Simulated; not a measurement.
**WClO (doublet): geometry optimisation**

Where does this start of WClO (doublet) end when it is relaxed?

Program: an electronic-structure code, Gaussian basis. Level of theory: UKS PBE0/def2-TZVP. These are calculated values, not measurements.

## 1. Starting geometry

3 atoms, charge 0, spin multiplicity 2.

Atoms are counted from 1 here; the program's logs count them from 0.

Bond lengths: W1–O2 1.657 Å, W1–Cl3 2.057 Å. Angles: O2–W1–Cl3 163.9°.

Geometry (Å):

```xyz
3
charge 0, multiplicity 2
W     0.00049    0.19155   -0.07062
O    -0.01640    1.84250    0.06415
Cl    0.00485   -1.82478    0.33723
```

The start was built by rule and, where that kept it together, relaxed with GFN2-xTB. Sticks and bond lists go by distance. No spin-orbit coupling is included. Elements past krypton take def2 core potentials. 

## 2. The run

in.yaml reads:

```yaml
crystal:
  periodic: [false, false, false]
  atoms:
    - {symbol: W, position_ang: [0.000493, 0.191553, -0.070617]}
    - {symbol: O, position_ang: [-0.016397, 1.842498, 0.064151]}
    - {symbol: Cl, position_ang: [0.004845, -1.824783, 0.337232]}
basis:
  gaussian: {orbitals: def2-TZVP}
magnetization: {spin_polarized: true, initial_magnetization: 1}
hamiltonian: {xc: pbe0}
relax: {f_tol: 0.004, max_steps: 80}
```

Run with:

```console
$ dft run in.yaml --threads 1 --pin off --events-out ev --progress --plain --max-ram 2176MiB
```

The log of the run:

```text
Functional definition: PBE0
  name "PBE0"
  cite "Adamo & Barone, J. Chem. Phys. 110, 6158 (1999) doi:10.1063/1.478522"
  cite "Perdew, Burke & Ernzerhof, Phys. Rev. Lett. 77, 3865 (1996) doi:10.1103/PhysRevLett.77.3865"
  parent pbe
  parameter a = 0.25
  parameter kappa = 0.804
  parameter beta = 0.06672455060314922
  exchange = (1 - a)*pbe_x(kappa = kappa, mu = beta*pi^2/3) + a*exact_x
  correlation = pbe_c(beta = beta)
819 factors; their error is unknown
mean field evaluation 1: about -16380.5738 eV, gradient 4.8e1 eV
mean field evaluation 2: about -16221.5159 eV, gradient 1.7e2 eV
mean field evaluation 4: about -16388.3055 eV, gradient 9.6e0 eV
mean field evaluation 8: about -16388.7428 eV, gradient 5.0e-1 eV
mean field evaluation 16: about -16389.4285 eV, gradient 1.3e-3 eV
mean field evaluation 32: about -16389.4285 eV, gradient 1.2e-9 eV
mean field evaluation 64: about -16389.4240 eV, gradient 4.4e-2 eV
mean field -16389.42852031 eV, -602.3003889676 hartree, gradient 7.1e-10 eV, S^2 1.705973; 4 other end points of the search recorded, 0 dependent functions left out
the calculation of the forces begins
reference -16389.42854966 eV, -602.3003900462 hartree; 20, 19 occupied and 88, 89 virtual orbitals, 819 factors
relax step   1: F+E_penalty+E_count = -16389.42852031 eV  Δ(F+E_penalty+E_count) = +0.000e0 eV  max|allowed force component| = 7.142e0 eV/Å  Δτ_max = 0.0000 Å  (345 SCF iters, accepted)
these checks for a lower state are left out or cut short: starts, cluster_reference, orbital_swaps, neighbouring_geometries, increment
819 factors; their error is unknown
mean field evaluation 96: about -16390.3267 eV, gradient 6.2e-6 eV
mean field -16390.32665368 eV, -602.3333947604 hartree, gradient 6.2e-6 eV, S^2 1.729686; 0 other end points of the search recorded, 0 dependent functions left out
the calculation of the forces begins
reference -16390.32668258 eV, -602.3333958222 hartree; 20, 19 occupied and 88, 89 virtual orbitals, 819 factors
relax step   2: F+E_penalty+E_count = -16390.32665368 eV  Δ(F+E_penalty+E_count) = -8.981e-1 eV  max|allowed force component| = 5.902e-1 eV/Å  Δτ_max = 0.1939 Å  (66 SCF iters, accepted)
these checks for a lower state are left out or cut short: starts, cluster_reference, orbital_swaps, neighbouring_geometries, increment
819 factors; their error is unknown
mean field -16390.39131865 eV, -602.3357711540 hartree, gradient 7.6e-6 eV, S^2 1.709599; 0 other end points of the search recorded, 0 dependent functions left out
the calculation of the forces begins
reference -16390.39134770 eV, -602.3357722215 hartree; 20, 19 occupied and 88, 89 virtual orbitals, 819 factors
relax step   3: F+E_penalty+E_count = -16390.39131865 eV  Δ(F+E_penalty+E_count) = -6.466e-2 eV  max|allowed force component| = 1.254e0 eV/Å  Δτ_max = 0.1293 Å  (69 SCF iters, accepted)
these checks for a lower state are left out or cut short: starts, cluster_reference, orbital_swaps, neighbouring_geometries, increment
819 factors; their error is unknown
mean field evaluation 128: about -16390.4372 eV, gradient 8.3e-6 eV
mean field -16390.43715746 eV, -602.3374556992 hartree, gradient 8.3e-6 eV, S^2 1.688886; 0 other end points of the search recorded, 0 dependent functions left out
the calculation of the forces begins
reference -16390.43718670 eV, -602.3374567737 hartree; 20, 19 occupied and 88, 89 virtual orbitals, 819 factors
relax step   4: F+E_penalty+E_count = -16390.43715746 eV  Δ(F+E_penalty+E_count) = -4.584e-2 eV  max|allowed force component| = 7.617e-1 eV/Å  Δτ_max = 0.0605 Å  (61 SCF iters, accepted)
these checks for a lower state are left out or cut short: starts, cluster_reference, orbital_swaps, neighbouring_geometries, increment
819 factors; their error is unknown
mean field -16390.45859117 eV, -602.3382433736 hartree, gradient 9.4e-6 eV, S^2 1.664278; 0 other end points of the search recorded, 0 dependent functions left out
the calculation of the forces begins
reference -16390.45862070 eV, -602.3382444587 hartree; 20, 19 occupied and 88, 89 virtual orbitals, 819 factors
relax step   5: F+E_penalty+E_count = -16390.45859117 eV  Δ(F+E_penalty+E_count) = -2.143e-2 eV  max|allowed force component| = 3.011e-1 eV/Å  Δτ_max = 0.0560 Å  (62 SCF iters, accepted)
these checks for a lower state are left out or cut short: starts, cluster_reference, orbital_swaps, neighbouring_geometries, increment
819 factors; their error is unknown
mean field -16390.46373346 eV, -602.3384323495 hartree, gradient 1.0e-6 eV, S^2 1.639587; 0 other end points of the search recorded, 0 dependent functions left out
the calculation of the forces begins
reference -16390.46376325 eV, -602.3384334441 hartree; 20, 19 occupied and 88, 89 virtual orbitals, 819 factors
relax step   6: F+E_penalty+E_count = -16390.46373346 eV  Δ(F+E_penalty+E_count) = -5.142e-3 eV  max|allowed force component| = 2.897e-2 eV/Å  Δτ_max = 0.0421 Å  (66 SCF iters, accepted)
these checks for a lower state are left out or cut short: starts, cluster_reference, orbital_swaps, neighbouring_geometries, increment
819 factors; their error is unknown
mean field evaluation 160: about -16390.4638 eV, gradient 8.6e-2 eV
mean field -16390.46376632 eV, -602.3384335570 hartree, gradient 4.8e-6 eV, S^2 1.637476; 0 other end points of the search recorded, 0 dependent functions left out
the calculation of the forces begins
reference -16390.46379612 eV, -602.3384346522 hartree; 20, 19 occupied and 88, 89 virtual orbitals, 819 factors
relax step   7: F+E_penalty+E_count = -16390.46376632 eV  Δ(F+E_penalty+E_count) = -3.286e-5 eV  max|allowed force component| = 3.628e-3 eV/Å  Δτ_max = 0.0035 Å  (61 SCF iters, accepted)
819 factors; their error is unknown
mean field evaluation 192: about -16390.4602 eV, gradient 6.6e-2 eV
mean field -16390.46376632 eV, -602.3384335570 hartree, gradient 4.8e-6 eV, S^2 1.637476; 5 other end points of the search recorded, 0 dependent functions left out
the calculation of the forces begins
reference -16390.46379612 eV, -602.3384346522 hartree; 20, 19 occupied and 88, 89 virtual orbitals, 819 factors
Total energy: -16390.46379612 eV, -602.3384346522 hartree
Atom 0 at     0.010434     0.252280    -0.437144 Å, force    -0.000107     0.003325     0.002851 eV/Å
Atom 1 at    -0.021860     1.773521     0.275475 Å, force     0.000094    -0.003628    -0.002284 eV/Å
Atom 2 at     0.000367    -1.816533     0.492435 Å, force     0.000014     0.000303    -0.000566 eV/Å
Dipole moment:     0.009668    -0.190941    -0.286899 e Å
```

It took 2.3 min on 1 thread of Intel Xeon Platinum 8259CL at 2.50GHz, shared host; peak memory 0.36 GiB.

Step by step:

| step | energy from step 1 (eV) | largest force component (eV/Å) |
| --- | --- | --- |
| 1 | 0.0000 | 7.1416 |
| 2 | -0.8981 | 0.5902 |
| 3 | -0.9628 | 1.2541 |
| 4 | -1.0086 | 0.7617 |
| 5 | -1.0301 | 0.3011 |
| 6 | -1.0352 | 0.0290 |
| 7 | -1.0352 | 0.0036 |

Bonds that changed most:

| bond | before (Å) | after (Å) | change (Å) |
| --- | --- | --- | --- |
| W1–Cl3 | 2.057 | 2.268 | +0.211 |
| W1–O2 | 1.657 | 1.680 | +0.024 |

Mulliken charges at the end point, from the report:

| atom | value (e) |
| --- | --- |
| W1 | 0.77 |
| O2 | -0.44 |
| Cl3 | -0.33 |

At the end: Bond lengths: W1–O2 1.680 Å, W1–Cl3 2.268 Å. Angles: O2–W1–Cl3 130.7°.

## 3. Summary of results

| quantity | value |
| --- | --- |
| steps | 7 |
| energy gained | 1.035 eV |
| shift from the start (rms) | 0.266 Å |
| total energy | -16390.4638 eV |
| dipole moment | 1.66 D |
| ⟨S²⟩ | 1.637 |

The bonds of the start are those of the end. W1–Cl3 went from 2.057 to 2.268 Å. The determinant is spin-contaminated (excess 0.89). No vibrations were run, so this is a stationary point, not a proven minimum, and this spin need not be the ground state's.
